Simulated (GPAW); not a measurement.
# KHoO3 (Pm-3m) in GPAW: convergence with convergence criteria

Aim: find how far convergence criteria must go before the results for KHoO3 settle, at PBE. This setting moves, with any that are tied to it; all else stays.

Program: GPAW 26.7.0. These are calculated values, not measurements. Logs are shortened: lines on timing, memory, paths and dates and some standing lists are left out, and cuts for length are marked. The log counts tension as positive stress, the text compression.

**1. Starting point**

It takes space group Pm-3m (No. 221, cubic). The conventional cell has a = 4.448 Å, b = 4.448 Å, c = 4.448 Å, α = 90.00°, β = 90.00°, γ = 90.00°. Ho (site symmetry m-3m) has 6 O at 2.22 Å as nearest neighbours. Around K (site symmetry m-3m) lie 12 O at 3.15 Å. O (site symmetry 4/mmm) has 2 Ho at 2.22 Å as nearest neighbours.

The cell comes from a database or a generator and needn't be the stable form of this composition.

**2. With convergence criteria density=0.001 energy=0.01 eigenstates=0.0001**

run.py reads:

```python
from ase.dft.bandgap import bandgap
from ase.io import read, write
from ase.units import GPa
from gpaw import GPAW, PW

atoms = read('KHoO3.xyz')
atoms.set_initial_magnetic_moments([4.0, 0.0, 0.0, 0.0, 0.0])

calc = GPAW(mode=PW(800),
            xc='PBE',
            kpts={'size': (4, 4, 4), 'gamma': True},
            occupations={'name': 'fermi-dirac', 'width': 0.05},
            nbands=43,
            convergence={'density': 0.001, 'energy': 0.01, 'eigenstates': 0.0001},
            maxiter=100,
            txt='gpaw.txt')
atoms.calc = calc
energy = atoms.get_potential_energy()
forces = atoms.get_forces()
stress = atoms.get_stress()
calc.write('gs.gpw')
write('result.traj', atoms)
print(f'Energy: {energy:.6f} eV')
print('Forces (eV/A):')
print(forces.round(4))
print('Stress (GPa):', (stress / GPa).round(3))
print('Moments:', calc.get_magnetic_moments().round(3))
print('Fermi level:', round(calc.get_fermi_level(), 4), 'eV')
print(f'Gap: {bandgap(calc)[0]:.4f} eV, direct: {bandgap(calc, direct=True)[0]:.4f} eV')
```

KHoO3.xyz reads:

```xyz
5
Lattice="4.4483540000 0.0000000000 0.0000000000 0.0000000000 4.4483540000 0.0000000000 0.0000000000 0.0000000000 4.4483540000" Properties=species:S:1:pos:R:3 pbc="T T T"
Ho     2.2241770000      2.2241770000      2.2241770000
K      0.0000000000      0.0000000000      0.0000000000
O      0.0000000000      2.2241770000      2.2241770000
O      2.2241770000      0.0000000000      2.2241770000
O      2.2241770000      2.2241770000      0.0000000000
```

Potentials or basis: GPAW PAW data sets (gpaw-data 1.2.1), pw.

The run is started by

```
$ OMP_NUM_THREADS=1 python run.py
```

Run time: 3.3 min. Hardware: 1 thread of Arm Neoverse V1, shared host; peak memory 0.3 GiB.

What came out:

- Free energy: -30.5321 eV
- Pressure: -4.8 GPa
- Band gap on the k mesh: none (metal or under the smearing width)
- Net moment: 6.00 μB per cell
- Site moments: Ho +4.04; K -0.00; O +0.39 μB

**3. With convergence criteria default**

Edit run.py of step 2 so:

```diff
@@ -13,3 +13,2 @@
             nbands=43,
-            convergence={'density': 0.001, 'energy': 0.01, 'eigenstates': 0.0001},
             maxiter=100,
```

KHoO3.xyz is that of step 2.

Potentials or basis: GPAW PAW data sets (gpaw-data 1.2.1), pw.

The run is started by

```
$ OMP_NUM_THREADS=1 python run.py
```

Wall time 3.9 min (1 thread of Arm Neoverse V1, shared host); peak memory 0.3 GiB.

Results (log left out):

```yaml
Free_energy: -30.5321 eV
Pressure: -4.9 GPa
Band_gap_on_the_k_mesh: none (metal or under the smearing width)
Net_moment: 6.00 μB per cell
Site_moments: Ho +4.04; K -0.00; O +0.39 μB
```

**4. With convergence criteria density=1e-05 energy=1e-05**

Edit run.py of step 3 so:

```diff
@@ -13,2 +13,3 @@
             nbands=43,
+            convergence={'density': 1e-05, 'energy': 1e-05},
             maxiter=100,
```

KHoO3.xyz is that of step 3.

The run is started by

```
$ OMP_NUM_THREADS=1 python run.py
```

Run time: 4 min. Hardware: 1 thread of Arm Neoverse V1, shared host; peak memory 0.3 GiB.

The run converged. Its results:

```
Free energy            : -30.5321 eV
Pressure               : -4.9 GPa
Band gap on the k mesh : none (metal or under the smearing width)
Net moment             : 6.00 μB per cell
Site moments           : Ho +4.04; K -0.00; O +0.39 μB
```

**5. With convergence criteria density=1e-05 forces=0.0001**

Edit run.py of step 4 so:

```diff
@@ -13,3 +13,3 @@
             nbands=43,
-            convergence={'density': 1e-05, 'energy': 1e-05},
+            convergence={'density': 1e-05, 'forces': 0.0001},
             maxiter=100,
```

KHoO3.xyz is that of step 4.

The run is started by

```
$ OMP_NUM_THREADS=1 python run.py
```

It took 4 min on 1 thread of Arm Neoverse V1, shared host; peak memory 0.3 GiB.

Results (log left out):

* Free energy: -30.5321 eV
* Pressure: -4.9 GPa
* Band gap on the k mesh: none (metal or under the smearing width)
* Net moment: 6.00 μB per cell
* Site moments: Ho +4.04; K -0.00; O +0.39 μB

**6. With convergence criteria density=1e-06 energy=1e-06 eigenstates=1e-10**

Edit run.py of step 5 so:

```diff
@@ -13,3 +13,3 @@
             nbands=43,
-            convergence={'density': 1e-05, 'forces': 0.0001},
+            convergence={'density': 1e-06, 'energy': 1e-06, 'eigenstates': 1e-10},
             maxiter=100,
```

KHoO3.xyz is that of step 5.

Potentials or basis: GPAW PAW data sets (gpaw-data 1.2.1), pw.

The run is started by

```
$ OMP_NUM_THREADS=1 python run.py
```

gpaw.txt:

```text
__  _  _
 | _ |_)|_||  |
 |__||  | ||/\| - 26.7.0

Input parameters:
  mode=PW(ecut=800.0),
  convergence={'density': 1e-06, 'energy': 1e-06, 'eigenstates': 1e-10},
  kpts=MonkhorstPack(size=(4, 4, 4), gamma=True),
  maxiter=100,
  nbands=43,
  occupations=Occupations(name='fermi-dirac', width=0.05),
  xc=XC(name='PBE')

Diagonalizing LCAO Hamiltonian
Converting LCAO to pw mode
    .----------.
   /|          |
  / |          |
 *  |          |
 | O|   Ho     |
 |  .----------.
 | /   OO     /
 |/          /
 K----------*

Atoms  # Å, Bohr magnetons
|   | symbol |        x |        y |        z |    initial magnetic moments |
|---|--------|----------|----------|----------|-----------------------------|
| 0 |     Ho | 2.224177 | 2.224177 | 2.224177 | ( 0.0000,  0.0000,  4.0000) |
| 1 |      K | 0.000000 | 0.000000 | 0.000000 | ( 0.0000,  0.0000,  0.0000) |
| 2 |      O | 0.000000 | 2.224177 | 2.224177 | ( 0.0000,  0.0000,  0.0000) |
| 3 |      O | 2.224177 | 0.000000 | 2.224177 | ( 0.0000,  0.0000,  0.0000) |
| 4 |      O | 2.224177 | 2.224177 | 0.000000 | ( 0.0000,  0.0000,  0.0000) |

Unit cell  # Å
| periodic |        x |        y |        z |  lengths |    angles |
|----------|----------|----------|----------|----------|-----------|
|      yes | 4.448354 | 0.000000 | 0.000000 | 4.448354 | 90.000000 |
|      yes | 0.000000 | 4.448354 | 0.000000 | 4.448354 | 90.000000 |
|      yes | 0.000000 | 0.000000 | 4.448354 | 4.448354 | 90.000000 |

Number of symmetries: 48
Symmetry operations  # r_c * U_cc + t_c -> r_c
|    | kind |            matrix            |
|----|------|------------------------------|
|  0 |  E   |  1, 0, 0,  0, 1, 0,  0, 0, 1 |
|  1 |  σ   |  1, 0, 0,  0, 1, 0,  0, 0,-1 |
|  2 |  σ   |  1, 0, 0,  0, 0, 1,  0, 1, 0 |
|  3 |  C4  |  1, 0, 0,  0, 0, 1,  0,-1, 0 |
|  4 |  C4  |  1, 0, 0,  0, 0,-1,  0, 1, 0 |
|  5 |  σ   |  1, 0, 0,  0, 0,-1,  0,-1, 0 |
[... 224 lines left out ...]
|iter:  24| |  -30.493081 | -5.45 | -2.55 |  +6.0289|
|iter:  25| |  -30.493049 | -6.18 | -2.90 |  +6.0113|
|iter:  26| |  -30.493036c| -6.18 | -3.19 |  +5.9940|
|iter:  27| |  -30.493058c| -6.68 | -3.52 |  +5.9995|
|iter:  28| |  -30.493070c| -7.34 | -4.10 |  +6.0002|
|iter:  29| |  -30.493070c| -9.19 | -4.89 |  +5.9999|
|iter:  30| |  -30.493071c|-10.25c| -5.20 |  +5.9999|
|iter:  31| |  -30.493071c|-10.25c| -5.72 |  +5.9999|
|iter:  32| |  -30.493071c|-10.80c| -6.23c|  +6.0000|

Converged in 32 steps
Energy contributions relative to reference atoms: (reference = -365811.769634)

Energy contributions:
  Kinetic:        -102.444237
  Coulomb:          86.763515
  Zero:              2.137952
  External:          0.000000
  Xc:              -16.911260
  Entropy:          -0.078082
  Spinorbit:         0.000000
  ----------------------------
  Free energy:     -30.532112
  Extrapolated:    -30.493071

dipole moment: (-28.721380, -28.721380, -28.721380)  # |e|*Ang

Total magnetic moment: (0.000000, 0.000000, 5.999953)

Local magnetic moments
|        x |        y |         z |
|----------|----------|-----------|
| 0.000000 | 0.000000 |  4.044180 |  # Ho   0
| 0.000000 | 0.000000 | -0.001918 |  # K    1
| 0.000000 | 0.000000 |  0.392284 |  # O    2
| 0.000000 | 0.000000 |  0.392284 |  # O    3
| 0.000000 | 0.000000 |  0.392284 |  # O    4

Fermi level: 2.779
Eigenvalues  # (at kpt = [0.000, 0.000, 0.000])
| band index |      eig [eV] | occ [0-1] |      eig [eV] | occ [0-1] |
|------------|---------------|-----------|---------------|-----------|
|          0 |       -44.092 |     1.000 |       -42.348 |     1.000 |
|        ... |               |           |               |           |
|         16 |        -0.582 |     1.000 |         2.007 |     1.000 |
|         17 |        -0.165 |     1.000 |         2.071 |     1.000 |
|         18 |         1.060 |     1.000 |         2.071 |     1.000 |
|         19 |         1.060 |     1.000 |         2.071 |     1.000 |
|         20 |         1.060 |     1.000 |         2.747 |     0.659 |
|         21 |         1.676 |     1.000 |         3.289 |     0.000 |
[... 8 lines left out ...]
|         30 |         8.571 |     0.000 |         8.794 |     0.000 |
|         31 |        10.278 |     0.000 |        10.379 |     0.000 |
|        ... |               |           |               |           |
|         42 |        19.561 |     0.000 |        19.648 |     0.000 |

No gap
No difference between direct/indirect transitions

Forces  # eV/Ang
|        x |        y |        z |
|----------|----------|----------|
| -0.00000 | -0.00000 | -0.00000 |  # Ho   0
| -0.00000 | -0.00000 | -0.00000 |  # K    1
|  0.00000 |  0.00000 |  0.00000 |  # O    2
|  0.00000 |  0.00000 |  0.00000 |  # O    3
|  0.00000 |  0.00000 |  0.00000 |  # O    4

Stress tensor  # eV/Ang^3
|        x |        y |        z |
|----------|----------|----------|
| 0.030693 | 0.000000 | 0.000000 |
| 0.000000 | 0.030693 | 0.000000 |
| 0.000000 | 0.000000 | 0.030693 |

# Writing to gs.gpw (mode='')
```

stdout:

```text
Energy: -30.493071 eV
Forces (eV/A):
[[-0. -0. -0.]
 [-0. -0. -0.]
 [ 0.  0.  0.]
 [ 0.  0.  0.]
 [ 0.  0.  0.]]
Stress (GPa): [4.918 4.918 4.918 0.    0.    0.   ]
Moments: [ 4.044e+00 -2.000e-03  3.920e-01  3.920e-01  3.920e-01]
Fermi level: 2.7795 eV
Gap: 0.0000 eV, direct: 0.0000 eV
```

Run time: 4.3 min. Hardware: 1 thread of Arm Neoverse V1, shared host; peak memory 0.3 GiB.

What came out:

| Property | Result |
| --- | --- |
| Free energy | -30.5321 eV |
| Pressure | -4.9 GPa |
| Band gap on the k mesh | none (metal or under the smearing width) |
| Net moment | 6.00 μB per cell |
| Site moments | Ho +4.04; K -0.00; O +0.39 μB |

**7. Result**

```
                        convergence criteria  energy less the tightest run, at zero smearing (meV/atom)  pressure (GPa)  SCF cycles  CPU time (s)  peak memory (GiB)
density=0.001 energy=0.01 eigenstates=0.0001                                                       0.01           -4.85          26           200                0.3
                                     default                                                       0.00           -4.92          29           240                0.3
                  density=1e-05 energy=1e-05                                                       0.00           -4.92          30           240                0.3
                 density=1e-05 forces=0.0001                                                       0.00           -4.92          31           240                0.3
density=1e-06 energy=1e-06 eigenstates=1e-10                                                       0.00           -4.92          32           260                0.3
```

Against the tightest run, the energy stays within 1 meV/atom from density=0.001 energy=0.01 eigenstates=0.0001 on; the pressure stays within 0.1 GPa from density=0.001 energy=0.01 eigenstates=0.0001 on. The tightest run that finished is the yardstick and may itself not be fully converged.

Caveats: one-centre terms of the f shell are cut off; the magnetic or orbital state may not be the lowest; spin-orbit coupling is left out, which moves the levels of the heavy elements; without U or exact exchange the f levels are misplaced, which can shift volumes.
